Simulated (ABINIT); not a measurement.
# CoMo (P1) in ABINIT: single point with PBE

Aim: the single point of CoMo with PBE.

All numbers are computed with ABINIT 10.8.3 (patched build); they aren't measurements. Logs are shortened: lines on timing, memory, paths and dates and some standing lists are left out, and cuts for length are marked. The log counts tension as positive stress, the text compression.

### Step 1. The cell of the first run

The typed cell holds 2 atoms: a = 2.695 Å, b = 2.695 Å, c = 4.184 Å, α = 90.00°, β = 90.00°, γ = 120.00°.

The cell comes from a database or a generator and needn't be the stable form of this composition.

### Step 2. Single point, PBE, collinear spin, ferromagnetic start (atoms moved at random, drawn with an rms of 0.05 Å)

run.abi

```
# Pseudopotentials
pp_dirpath "./"
pseudos "Mo.GGA_PBE-JTH.xml, Co.GGA_PBE-JTH.xml"

# Structure
acell 3*1.0 Angstrom
rprim
     2.6949279053     0.0000000000     0.0000000000
    -1.3474639526     2.3338760273     0.0000000000
     0.0000000000     0.0000000000     4.1836180000
ntypat 2
znucl 42 27
natom 2
typat 1 2
xred
     0.3382450000     0.6776870000    -0.0038200000
     0.6482480000     0.3312400000     0.4959010000
chkprim 0
chksymtnons 0
tolsym 1.0e-6

# Plane-wave basis
ecut 26.0
pawecutdg 48.0
pawxcdev 0

# k points
kptopt 1
ngkpt 11 11 7
nshiftk 1
shiftk 0.0 0.0 0.0

# Exchange and correlation
ixc 11

# Bands and occupations
nband 21
occopt 3
tsmear 0.00183747

# Spin
nsppol 2
spinat
     0.0000000000     0.0000000000     1.0000000000
     0.0000000000     0.0000000000     2.0000000000

# SCF cycle
nstep 100
tolvrs 1.0e-9

# Output
iomode 3
prtwf 0
prtden 0
prteig 0
prtebands 0
enunit 2
```

Potentials or basis: JTH PAW PBE v2.0.

The run is started by

```
mpirun --bind-to none -np 4 abinit run.abi > log 2>&1
```

run.abo:

```text
.Version 10.8.3 of ABINIT
 Symmetries : space group P1 (#  1); Bravais aP (primitive triclinic)
================================================================================
 Values of the parameters that define the memory need of the present run
     intxc =       0    ionmov =       0      iscf =      17    lmnmax =      18
     lnmax =       6     mgfft =      40  mpssoang =       3    mqgrid =    3001
     natom =       2  nloc_mem =       2    nspden =       2   nspinor =       1
    nsppol =       2      nsym =       1    n1xccc =       1    ntypat =       2
    occopt =       3   xclevel =       2
       mpw =        1134          nfft =       23040          nkpt =         424
Pmy_natom=         1
 PAW method is used; the additional fine FFT grid is defined by:
   mgfftf=        50    nfftf =     51200
================================================================================
================================================================================

--------------------------------------------------------------------------------
------------- Echo of variables that govern the present computation ------------
--------------------------------------------------------------------------------
 -outvars: echo values of preprocessed input variables --------
            acell      1.8897261259E+00  1.8897261259E+00  1.8897261259E+00 Bohr
              amu      9.59400000E+01  5.89332000E+01
          chkprim           0
      chksymtnons           0
             ecut      2.60000000E+01 Hartree
           enunit           2
                       outvar_i_n : Printing only first  50 k-points.
              ixc          11
                       outvar_i_n : Printing only first  50 k-points.
         kptrlatt       11    0    0      0   11    0      0    0    7
          kptrlen      5.53412456E+01
            natom           2
            nband          21
            ngfft          24      24      40
          ngfftdg          32      32      50
             nkpt         424
           nspden           2
           nsppol           2
            nstep         100
             nsym           1
           ntypat           2
                       prtocc : prtvol=0, do not print more k-points.
                       1.000000  1.000000  1.000000  1.000000  1.000000  1.000000
                       1.000000  1.000000  1.000000  1.000000  1.000000  1.000000
                       1.000000  1.000000  1.000000  1.000000  0.000000  0.000000
                       0.000000  0.000000  0.000000
                       1.000000  1.000000  1.000000  1.000000  1.000000  1.000000
                       1.000000  1.000000  1.000000  1.000000  1.000000  1.000000
                       1.000000  1.000000  1.000000  1.000000  0.000000  0.000000
                       0.000000  0.000000  0.000000
                       1.000000  1.000000  1.000000  1.000000  1.000000  1.000000
                       1.000000  1.000000  1.000000  1.000000  1.000000  1.000000
                       1.000000  1.000000  1.000000  1.000000  0.000000  0.000000
                       0.000000  0.000000  0.000000
                       1.000000  1.000000  1.000000  1.000000  1.000000  1.000000
                       1.000000  1.000000  1.000000  1.000000  1.000000  1.000000
                       1.000000  1.000000  1.000000  1.000000  0.000000  0.000000
                       0.000000  0.000000  0.000000
                       1.000000  1.000000  1.000000  1.000000  1.000000  1.000000
[... 168 lines left out ...]
                       1.000000  1.000000  1.000000  1.000000  1.000000  1.000000
                       1.000000  1.000000  1.000000  1.000000  0.000000  0.000000
                       0.000000  0.000000  0.000000
                       1.000000  1.000000  1.000000  1.000000  1.000000  1.000000
                       1.000000  1.000000  1.000000  1.000000  1.000000  1.000000
                       1.000000  1.000000  1.000000  1.000000  0.000000  0.000000
                       0.000000  0.000000  0.000000
                       1.000000  1.000000  1.000000  1.000000  1.000000  1.000000
                       1.000000  1.000000  1.000000  1.000000  1.000000  1.000000
                       1.000000  1.000000  1.000000  1.000000  0.000000  0.000000
                       0.000000  0.000000  0.000000
                       1.000000  1.000000  1.000000  1.000000  1.000000  1.000000
                       1.000000  1.000000  1.000000  1.000000  1.000000  1.000000
                       1.000000  1.000000  1.000000  1.000000  0.000000  0.000000
                       0.000000  0.000000  0.000000
                       prtocc : prtvol=0, do not print more k-points.
           occopt           3
        pawecutdg      4.80000000E+01 Hartree
         pawxcdev           0
           prtden           0
        prtebands           0
           prteig           0
            prtwf           0
            rprim      2.6949279053E+00  0.0000000000E+00  0.0000000000E+00
                      -1.3474639526E+00  2.3338760273E+00  0.0000000000E+00
                       0.0000000000E+00  0.0000000000E+00  4.1836180000E+00
          spgroup           1
           spinat      0.0000000000E+00  0.0000000000E+00  1.0000000000E+00
                       0.0000000000E+00  0.0000000000E+00  2.0000000000E+00
           tolsym      1.00000000E-06
           tolvrs      1.00000000E-09
           tsmear      1.83747000E-03 Hartree
            typat      1  2
           useylm           1
[... 163 lines left out ...]
 reduced coordinates (array xred) for    2 atoms
       0.338245000000      0.677687000000     -0.003820000000
       0.648248000000      0.331240000000      0.495901000000
 rms dE/dt=  9.3212E-03; max dE/dt=  1.6034E-02; dE/dt below (all hartree)
    1       0.016033565499      0.001636734431      0.001213120191
    2      -0.016007964277     -0.001812642454     -0.000738709780

 cartesian coordinates (angstrom) at end:
    1     -0.00161291431744     1.58163744331286    -0.01598142076000
    2      1.30064766509569     0.77307309528285     2.07466034981800

 cartesian forces (hartree/bohr) at end:
    1     -0.00314584433136    -0.00220730561343    -0.00012344147336
    2      0.00314584433136     0.00220730561343     0.00012344147336
 frms,max,avg= 2.2198928E-03 3.1458443E-03  -2.514E-06  1.849E-05 -3.000E-05 h/b

 cartesian forces (eV/Angstrom) at end:
    1     -0.16176581958687    -0.11350421827185    -0.00634761577668
    2      0.16176581958687     0.11350421827185     0.00634761577668
 frms,max,avg= 1.1415148E-01 1.6176582E-01  -1.293E-04  9.509E-04 -1.543E-03 e/A
 length scales=  1.889726125908  1.889726125908  1.889726125908 bohr
              =  1.000000000000  1.000000000000  1.000000000000 angstroms
 Fermi (or HOMO) energy (hartree) =   0.50319   Average Vxc (hartree)=  -0.46867
 Magnetization (Bohr magneton)=  2.51328083E-05
 Total spin up =  1.55000126E+01   Total spin down =  1.54999874E+01
 Eigenvalues (hartree) for nkpt= 424  k points, SPIN UP:
 kpt#   1, nband= 21, wtk=  0.00118, kpt=  0.0000  0.0000  0.0000 (reduced coord)
  -2.98067   -1.73270   -1.63567   -1.62742   -1.62665   -0.78211   -0.74845   -0.74842
   0.21954    0.32828    0.45190    0.45316    0.45879    0.46649    0.47180    0.48682
   0.48841    0.55603    0.60714    0.61272    0.88254
      occupation numbers for kpt#   1
   1.00000    1.00000    1.00000    1.00000    1.00000    1.00000    1.00000    1.00000
   1.00000    1.00000    1.00000    1.00000    1.00000    1.00000    1.00000    0.99986
   0.99968    0.00000    0.00000    0.00000    0.00000
 prteigrs : prtvol=0 or 1, do not print more k-points.

 Eigenvalues (hartree) for nkpt= 424  k points, SPIN DOWN:
 kpt#   1, nband= 21, wtk=  0.00118, kpt=  0.0000  0.0000  0.0000 (reduced coord)
  -2.98067   -1.73270   -1.63567   -1.62742   -1.62665   -0.78211   -0.74845   -0.74842
   0.21954    0.32828    0.45190    0.45316    0.45879    0.46649    0.47180    0.48682
   0.48841    0.55603    0.60714    0.61272    0.88254
      occupation numbers for kpt#   1
   1.00000    1.00000    1.00000    1.00000    1.00000    1.00000    1.00000    1.00000
   1.00000    1.00000    1.00000    1.00000    1.00000    1.00000    1.00000    0.99986
   0.99968    0.00000    0.00000    0.00000    0.00000
 prteigrs : prtvol=0 or 1, do not print more k-points.

 Fermi (or HOMO) energy (eV) =  13.69246   Average Vxc (eV)= -12.75303
 Eigenvalues (   eV  ) for nkpt= 424  k points, SPIN UP:
 kpt#   1, nband= 21, wtk=  0.00118, kpt=  0.0000  0.0000  0.0000 (reduced coord)
 -81.10817  -47.14913  -44.50886  -44.28445  -44.26348  -21.28234  -20.36648  -20.36567
   5.97387    8.93300   12.29676   12.33112   12.48437   12.69389   12.83827   13.24697
  13.29044   15.13027   16.52123   16.67300   24.01501
 prteigrs : prtvol=0 or 1, do not print more k-points.

 Eigenvalues (   eV  ) for nkpt= 424  k points, SPIN DOWN:
 kpt#   1, nband= 21, wtk=  0.00118, kpt=  0.0000  0.0000  0.0000 (reduced coord)
 -81.10814  -47.14913  -44.50884  -44.28441  -44.26344  -21.28234  -20.36648  -20.36567
   5.97387    8.93300   12.29679   12.33115   12.48438   12.69390   12.83829   13.24697
  13.29044   15.13027   16.52123   16.67300   24.01502
 prteigrs : prtvol=0 or 1, do not print more k-points.

--- !EnergyTerms
iteration_state     : {dtset: 1, }
comment             : Components of total free energy in Hartree
kinetic             :  2.15445962985697E+01
hartree             :  4.85467215007168E+01
xc                  : -7.02621702515986E+00
Ewald energy        : -1.56085500880272E+02
psp_core            :  7.47674385602362E+00
local_psp           : -1.63731914709982E+02
PAW spherical_terms :  3.40376883040894E+01
internal            : -2.15237882656015E+02
'-kT*entropy'       : -7.61835915264186E-04
total_energy        : -2.15238644491930E+02
total_energy_eV     : -5.85694189033129E+03
...

--- !EnergyTermsDC
iteration_state     : {dtset: 1, }
comment             : '"Double-counting" decomposition of free energy'
band_energy         : -1.75820664090096E+01
Ewald energy        : -1.56085500880272E+02
psp_core            :  7.47674385602362E+00
xc_dc               : -4.64112444219505E+01
PAW spherical_terms : -2.63581461552549E+00
internal            : -2.15237882470734E+02
'-kT*entropy'       : -7.61835915264186E-04
total_energy_dc     : -2.15238644306650E+02
total_energy_dc_eV  : -5.85694188528957E+03
...

--- !EnergyTermsWithPAWCore
iteration_state     : {dtset: 1, }
comment             : 'Components of total free energy, including PAW core contributions'
Total energy        : -5.44245494970253E+03
Total energy DC     : -5.44245494951725E+03
Total energy (eV)   : -1.48096743762707E+05
Total energy DC (eV): -1.48096743757665E+05
...

 Cartesian components of stress tensor (hartree/bohr^3)
  sigma(1 1)= -1.48547630E-05  sigma(3 2)= -3.04825981E-07
  sigma(2 2)= -4.87270365E-05  sigma(3 1)= -3.89445720E-08
  sigma(3 3)= -7.62581196E-05  sigma(2 1)=  2.73311376E-05

-Cartesian components of stress tensor (GPa)         [Pressure=  1.3714E+00 GPa]
- sigma(1 1)= -4.37042216E-01  sigma(3 2)= -8.96828999E-03
- sigma(2 2)= -1.43359891E+00  sigma(3 1)= -1.14578887E-03
- sigma(3 3)= -2.24359134E+00  sigma(2 1)=  8.04109829E-01

== END DATASET(S) ==============================================================
================================================================================

 -outvars: echo values of variables after computation  --------
            acell      1.8897261259E+00  1.8897261259E+00  1.8897261259E+00 Bohr
           etotal     -2.1523864431E+02
            fcart     -3.1458443314E-03 -2.2073056134E-03 -1.2344147336E-04
                       3.1458443314E-03  2.2073056134E-03  1.2344147336E-04
            rprim      2.6949279053E+00  0.0000000000E+00  0.0000000000E+00
                      -1.3474639526E+00  2.3338760273E+00  0.0000000000E+00
                       0.0000000000E+00  0.0000000000E+00  4.1836180000E+00
           strten     -1.4854762989E-05 -4.8727036547E-05 -7.6258119646E-05
                      -3.0482598117E-07 -3.8944571954E-08  2.7331137580E-05
           xangst     -1.6129143174E-03  1.5816374433E+00 -1.5981420760E-02
                       1.3006476651E+00  7.7307309528E-01  2.0746603498E+00
             xred      3.3824500000E-01  6.7768700000E-01 -3.8200000000E-03
                       6.4824800000E-01  3.3124000000E-01  4.9590100000E-01
 Calculation completed.
```

Run time: 4.3 min. Hardware: 4 MPI ranks of Intel Xeon 6975P-C (Granite Rapids), shared host; peak memory 1 GiB.

Results:

| Quantity | Value |
| --- | --- |
| Free energy | -5856.9419 eV |
| Pressure | 1.4 GPa |
| Largest force | 0.198 eV/Å |
| Band gap on the k mesh | none (metal or under the smearing width) |
| Net moment | 0.00 μB per cell |
| Valence electrons inside the program's atomic spheres | Mo 11.36; Co 15.55 |

Forces in eV/Å, atoms in the order of the input:
```
Mo  -0.162 -0.114 -0.006
Co   0.162  0.114  0.006
```

Caveat: the starting moments collapsed, and a magnetic state may lie lower; small starting moments can end in a higher magnetic state in this program.
